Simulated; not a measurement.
**AlH7OSi3: single points with varied inputs**

Aim: run AlH7OSi3 under a spread of inputs, and see what each costs and gives.

The runs use an electronic-structure code, Gaussian basis; the settings change from run to run.

### Step 1. The geometry

The geometry comes from an earlier relaxation with PBE0-D4 in a triple-zeta def2 set; it is a stationary point, not always the lowest conformer.

SMILES `O[SiH]1[SiH2][Al]1[SiH3]`, 12 atoms, charge 0, spin multiplicity 1.

Atoms are counted from 1 here; the program's logs count them from 0.

Bond lengths: O1–Si2 1.659 Å, O1–H6 0.958 Å, Si2–Si3 2.311 Å, Si2–Al4 2.437 Å, Si2–H7 1.497 Å, Si3–Al4 2.331 Å, Si3–H8 1.500 Å, Si3–H9 1.589 Å, Al4–Si5 2.456 Å, Si5–H10 1.490 Å, Si5–H11 1.490 Å, Si5–H12 1.490 Å. Angles: Si2–O1–H6 116.2°, O1–Si2–Si3 117.0°, O1–Si2–Al4 115.3°, O1–Si2–H7 107.1°, Si3–Si2–Al4 58.7°, Si3–Si2–H7 122.5°, Al4–Si2–H7 129.3°, Si2–Si3–Al4 63.3°, Si2–Si3–H8 142.6°, Si2–Si3–H9 81.0°, Al4–Si3–H8 150.4°, Al4–Si3–H9 56.3°, H8–Si3–H9 105.8°, Si2–Al4–Si3 57.9°, Si2–Al4–Si5 156.3°, Si3–Al4–Si5 144.1°, Al4–Si5–H10 111.9°, Al4–Si5–H11 109.9° and more.

### Step 2. SPW92/aug-cc-pVDZ

Options: a point charge of 2.00 e beside it.

The input, in.yaml:

```yaml
crystal:
  periodic: [false, false, false]
  atoms:
    - {symbol: O, position_ang: [-2.150925, 1.707411, 1.465809]}
    - {symbol: Si, position_ang: [-0.678723, 0.948969, 1.566247]}
    - {symbol: Si, position_ang: [-0.667074, -1.352919, 1.365869]}
    - {symbol: Al, position_ang: [0.075953, -0.138478, -0.479670]}
    - {symbol: Si, position_ang: [1.233237, -0.310399, -2.639414]}
    - {symbol: H, position_ang: [-2.445555, 2.165978, 2.254022]}
    - {symbol: H, position_ang: [0.119476, 1.670742, 2.606952]}
    - {symbol: H, position_ang: [-0.695083, -2.619451, 2.168673]}
    - {symbol: H, position_ang: [0.865770, -1.069827, 1.055410]}
    - {symbol: H, position_ang: [2.198327, 0.805820, -2.842826]}
    - {symbol: H, position_ang: [0.242469, -0.266782, -3.751673]}
    - {symbol: H, position_ang: [1.979028, -1.596267, -2.735297]}
basis:
  gaussian: {orbitals: aug-cc-pVDZ, point_charges: [{charge: 2.00, position_ang: [4.823, -0.740, -0.190]}]}
hamiltonian: {xc: {name: SPW92}}
```

Run with:

```bash
> dft run in.yaml --threads 4 --pin off --events-out ev --progress --plain --max-ram 10444MiB
```

The program printed:

```text
Functional definition: SPW92
  name "SPW92"
  cite "Dirac, Proc. Camb. Phil. Soc. 26, 376 (1930) doi:10.1017/S0305004100016108"
  cite "Slater, Phys. Rev. 81, 385 (1951) doi:10.1103/PhysRev.81.385"
  cite "Perdew & Wang, Phys. Rev. B 45, 13244 (1992) doi:10.1103/PhysRevB.45.13244"
  exchange = slater_x
  correlation = pw_c
1930 factors; their error is unknown
mean field evaluation 1: about -32242.4035 eV, gradient 6.3e1 eV
mean field evaluation 2: about -32147.2107 eV, gradient 1.8e2 eV
mean field evaluation 4: about -32247.0320 eV, gradient 3.2e1 eV
mean field evaluation 8: about -32251.9712 eV, gradient 1.3e1 eV
mean field evaluation 16: about -32254.2340 eV, gradient 7.7e-1 eV
mean field evaluation 32: about -32253.9865 eV, gradient 4.4e0 eV
mean field -32254.14191993 eV, -1185.3178529149 hartree, gradient 1.3e-5 eV, S^2 0.000000; 4 other end points of the search recorded, 0 dependent functions left out
reference -32254.14203331 eV, -1185.3178570814 hartree; 35, 35 occupied and 159, 159 virtual orbitals, 1930 factors
Total energy: -32254.14203331 eV, -1185.3178570814 hartree
```

It took 49 s on 4 threads, shared host.

### Step 3. PBE/6-31G*

Options: charge +1, multiplicity 2, atoms shaken by 0.03 Å, a point charge of 2.00 e beside it.

The input, in.yaml:

```yaml
crystal:
  periodic: [false, false, false]
  atoms:
    - {symbol: O, position_ang: [-2.125589, 1.674595, 1.431568]}
    - {symbol: Si, position_ang: [-0.657857, 0.938796, 1.584705]}
    - {symbol: Si, position_ang: [-0.654225, -1.352845, 1.389102]}
    - {symbol: Al, position_ang: [0.050963, -0.127861, -0.508435]}
    - {symbol: Si, position_ang: [1.276240, -0.317693, -2.629852]}
    - {symbol: H, position_ang: [-2.425030, 2.154265, 2.197114]}
    - {symbol: H, position_ang: [0.116699, 1.672864, 2.596297]}
    - {symbol: H, position_ang: [-0.648061, -2.648992, 2.173584]}
    - {symbol: H, position_ang: [0.846829, -1.088127, 1.071177]}
    - {symbol: H, position_ang: [2.158369, 0.793534, -2.777679]}
    - {symbol: H, position_ang: [0.253864, -0.311852, -3.735965]}
    - {symbol: H, position_ang: [1.974836, -1.583166, -2.724815]}
basis:
  gaussian: {orbitals: "6-31G*", point_charges: [{charge: 2.00, position_ang: [5.468, 0.505, -0.889]}]}
total_charge: 1
magnetization: {spin_polarized: true, initial_magnetization: 1}
hamiltonian: {xc: {name: PBE}}
```

The command is unchanged.

The program printed:

```text
Functional definition: PBE
  name "PBE"
  cite "Perdew, Burke & Ernzerhof, Phys. Rev. Lett. 77, 3865 (1996) doi:10.1103/PhysRevLett.77.3865"
  parent pbe
  parameter kappa = 0.804
  parameter beta = 0.06672455060314922
  exchange = pbe_x(kappa = kappa, mu = beta*pi^2/3)
  correlation = pbe_c(beta = beta)
1265 factors; their error is unknown
mean field evaluation 1: about -32345.4014 eV, gradient 5.5e1 eV
mean field evaluation 2: about -32164.5532 eV, gradient 1.3e2 eV
mean field evaluation 4: about -32355.5876 eV, gradient 2.0e1 eV
mean field evaluation 8: about -32357.7804 eV, gradient 4.9e0 eV
mean field evaluation 16: about -32357.9777 eV, gradient 3.1e-1 eV
mean field evaluation 32: about -32357.8677 eV, gradient 1.4e-5 eV
mean field -32357.86768694 eV, -1189.1297045447 hartree, gradient 4.0e-6 eV, S^2 0.752678; 4 other end points of the search recorded, 0 dependent functions left out
reference -32357.86773974 eV, -1189.1297064850 hartree; 35, 34 occupied and 70, 71 virtual orbitals, 1265 factors
Total energy: -32357.86773974 eV, -1189.1297064850 hartree
```

Run time: 25 s. Hardware: 4 threads, shared host.

⟨S²⟩ 0.753.

### Step 4. rPW86-PBE/pcseg-2

The input, in.yaml:

```yaml
crystal:
  periodic: [false, false, false]
  atoms:
    - {symbol: O, position_ang: [-2.150925, 1.707411, 1.465809]}
    - {symbol: Si, position_ang: [-0.678723, 0.948969, 1.566247]}
    - {symbol: Si, position_ang: [-0.667074, -1.352919, 1.365869]}
    - {symbol: Al, position_ang: [0.075953, -0.138478, -0.479670]}
    - {symbol: Si, position_ang: [1.233237, -0.310399, -2.639414]}
    - {symbol: H, position_ang: [-2.445555, 2.165978, 2.254022]}
    - {symbol: H, position_ang: [0.119476, 1.670742, 2.606952]}
    - {symbol: H, position_ang: [-0.695083, -2.619451, 2.168673]}
    - {symbol: H, position_ang: [0.865770, -1.069827, 1.055410]}
    - {symbol: H, position_ang: [2.198327, 0.805820, -2.842826]}
    - {symbol: H, position_ang: [0.242469, -0.266782, -3.751673]}
    - {symbol: H, position_ang: [1.979028, -1.596267, -2.735297]}
basis:
  gaussian: {orbitals: pcseg-2}
hamiltonian: {xc: {name: rPW86-PBE}}
output: {forces: true}
```

Same command.

The program printed:

```text
Functional definition: rPW86-PBE
  name "rPW86-PBE"
  cite "Murray, Lee & Langreth, J. Chem. Theory Comput. 5, 2754 (2009) doi:10.1021/ct900365q"
  cite "Perdew, Burke & Ernzerhof, Phys. Rev. Lett. 77, 3865 (1996) doi:10.1103/PhysRevLett.77.3865"
  parent pbe
  exchange = rpw86_x
  correlation = pbe_c
1552 factors; their error is unknown
mean field evaluation 1: about -32419.3215 eV, gradient 7.0e1 eV
mean field evaluation 2: about -32331.4460 eV, gradient 1.7e2 eV
mean field evaluation 4: about -32428.5126 eV, gradient 1.6e1 eV
mean field evaluation 8: about -32429.3270 eV, gradient 3.7e-1 eV
mean field evaluation 16: about -32429.2597 eV, gradient 1.4e-3 eV
mean field -32429.25965941 eV, -1191.7533111418 hartree, gradient 4.8e-5 eV, S^2 0.000000; 0 other end points of the search recorded, 0 dependent functions left out
the calculation of the forces begins
reference -32429.25983292 eV, -1191.7533175181 hartree; 35, 35 occupied and 229, 229 virtual orbitals, 1552 factors
Total energy: -32429.25983292 eV, -1191.7533175181 hartree
Atom 0 at    -2.150925     1.707411     1.465809 Å, force    -0.431580     0.107183    -0.311066 eV/Å
Atom 1 at    -0.678723     0.948969     1.566247 Å, force     0.501027    -0.098898     0.092941 eV/Å
Atom 2 at    -0.667074    -1.352919     1.365869 Å, force    -0.135497    -0.192186     0.052278 eV/Å
Atom 3 at     0.075953    -0.138478    -0.479670 Å, force     0.026103     0.032223    -0.165852 eV/Å
Atom 4 at     1.233237    -0.310399    -2.639414 Å, force     0.028384     0.008900    -0.032677 eV/Å
Atom 5 at    -2.445555     2.165978     2.254022 Å, force    -0.166743     0.217330     0.297659 eV/Å
Atom 6 at     0.119476     1.670742     2.606952 Å, force     0.054500     0.065613     0.085441 eV/Å
Atom 7 at    -0.695083    -2.619451     2.168673 Å, force     0.022424    -0.120485     0.081888 eV/Å
Atom 8 at     0.865770    -1.069827     1.055410 Å, force     0.049253    -0.008281    -0.000252 eV/Å
Atom 9 at     2.198327     0.805820    -2.842826 Å, force     0.051034     0.047514    -0.025616 eV/Å
Atom 10 at     0.242469    -0.266782    -3.751673 Å, force    -0.038928     0.001977    -0.056909 eV/Å
Atom 11 at     1.979028    -1.596267    -2.735297 Å, force     0.040021    -0.060892    -0.017836 eV/Å
Dipole moment:    -0.032518     0.098123     0.179247 e Å
```

Run time: 24 s. Hardware: 4 threads, shared host.

Largest force 0.543 eV/Å, dipole 0.99 D.

### Step 5. PBE/def2-TZVP

This run has relativity set to scalar, high accuracy.

in.yaml, as its differences from that of step 4:

```diff
@@ -16,4 +16,5 @@
 basis:
-  gaussian: {orbitals: pcseg-2}
-hamiltonian: {xc: {name: rPW86-PBE}}
+  gaussian: {orbitals: def2-TZVP}
+hamiltonian: {xc: {name: PBE}, pseudopotentials: {relativity: scalar}}
+accuracy: high
 output: {forces: true}
```

Launched as before.

The program printed:

```text
Functional definition: PBE
  name "PBE"
  cite "Perdew, Burke & Ernzerhof, Phys. Rev. Lett. 77, 3865 (1996) doi:10.1103/PhysRevLett.77.3865"
  parent pbe
  parameter kappa = 0.804
  parameter beta = 0.06672455060314922
  exchange = pbe_x(kappa = kappa, mu = beta*pi^2/3)
  correlation = pbe_c(beta = beta)
4031 factors; integrals over basis functions are off by at most 2.8e-8 eV
mean field evaluation 1: about -32422.1514 eV, gradient 6.5e1 eV
mean field evaluation 2: about -32340.4523 eV, gradient 1.6e2 eV
mean field evaluation 4: about -32430.0435 eV, gradient 1.5e1 eV
mean field evaluation 8: about -32430.7648 eV, gradient 9.2e-1 eV
mean field evaluation 16: about -32430.7557 eV, gradient 5.5e-4 eV
mean field -32430.75565027 eV, -1191.8082877917 hartree, gradient 9.3e-8 eV, S^2 0.000000; 0 other end points of the search recorded, 0 dependent functions left out
the calculation of the forces begins
reference -32430.75565547 eV, -1191.8082879829 hartree; 35, 35 occupied and 186, 186 virtual orbitals, 4031 factors
Total energy: -32430.75565547 eV, -1191.8082879829 hartree
Relativity: scalar
Atom 0 at    -2.150925     1.707411     1.465809 Å, force    -0.274774    -0.052927    -0.512798 eV/Å
Atom 1 at    -0.678723     0.948969     1.566247 Å, force     0.317019    -0.113712     0.046426 eV/Å
Atom 2 at    -0.667074    -1.352919     1.365869 Å, force    -0.168231    -0.057349     0.019696 eV/Å
Atom 3 at     0.075953    -0.138478    -0.479670 Å, force     0.024693     0.045892    -0.157341 eV/Å
Atom 4 at     1.233237    -0.310399    -2.639414 Å, force    -0.021322     0.010214     0.070886 eV/Å
Atom 5 at    -2.445555     2.165978     2.254022 Å, force    -0.161404     0.271951     0.461463 eV/Å
Atom 6 at     0.119476     1.670742     2.606952 Å, force     0.096382     0.090981     0.127977 eV/Å
Atom 7 at    -0.695083    -2.619451     2.168673 Å, force     0.023630    -0.182686     0.113159 eV/Å
Atom 8 at     0.865770    -1.069827     1.055410 Å, force     0.082929     0.002541    -0.003253 eV/Å
Atom 9 at     2.198327     0.805820    -2.842826 Å, force     0.096628     0.104216    -0.034131 eV/Å
Atom 10 at     0.242469    -0.266782    -3.751673 Å, force    -0.090436     0.004570    -0.110405 eV/Å
Atom 11 at     1.979028    -1.596267    -2.735297 Å, force     0.074887    -0.123691    -0.021679 eV/Å
Dipole moment:    -0.042746     0.106205     0.172164 e Å
```

It took 56 s on 4 threads, shared host; peak memory 1.2 GiB.

Largest force 0.584 eV/Å, dipole 0.99 D.

### Step 6. revPBE/cc-pVDZ

This run has the search for lower states set to light.

in.yaml, as its differences from that of step 5:

```diff
@@ -16,5 +16,4 @@
 basis:
-  gaussian: {orbitals: def2-TZVP}
-hamiltonian: {xc: {name: PBE}, pseudopotentials: {relativity: scalar}}
-accuracy: high
-output: {forces: true}
+  gaussian: {orbitals: cc-pVDZ}
+hamiltonian: {xc: {name: revPBE}}
+scf: {lower_state_search: light}
```

Launched as before.

The program printed:

```text
Functional definition: revPBE
  name "revPBE"
  cite "Zhang & Yang, Phys. Rev. Lett. 80, 890 (1998) doi:10.1103/PhysRevLett.80.890"
  cite "Perdew, Burke & Ernzerhof, Phys. Rev. Lett. 77, 3865 (1996) doi:10.1103/PhysRevLett.77.3865"
  parameter kappa = 1.245
  parameter beta = 0.06672455060314922
  exchange = pbe_x(kappa = kappa, mu = beta*pi^2/3)
  correlation = pbe_c(beta = beta)
1508 factors; their error is unknown
mean field evaluation 1: about -32376.8178 eV, gradient 5.4e1 eV
mean field evaluation 2: about -32306.8798 eV, gradient 1.5e2 eV
mean field evaluation 4: about -32382.6667 eV, gradient 1.1e1 eV
mean field evaluation 8: about -32383.1773 eV, gradient 2.2e-1 eV
mean field evaluation 16: about -32383.1292 eV, gradient 3.3e-4 eV
mean field -32383.12916746 eV, -1190.0580468307 hartree, gradient 3.1e-5 eV, S^2 0.000000; 0 other end points of the search recorded, 0 dependent functions left out
reference -32383.12923044 eV, -1190.0580491452 hartree; 35, 35 occupied and 86, 86 virtual orbitals, 1508 factors
Total energy: -32383.12923044 eV, -1190.0580491452 hartree
```

Wall time 7 s (4 threads, shared host).

(Part 1 of 2 ends here.)
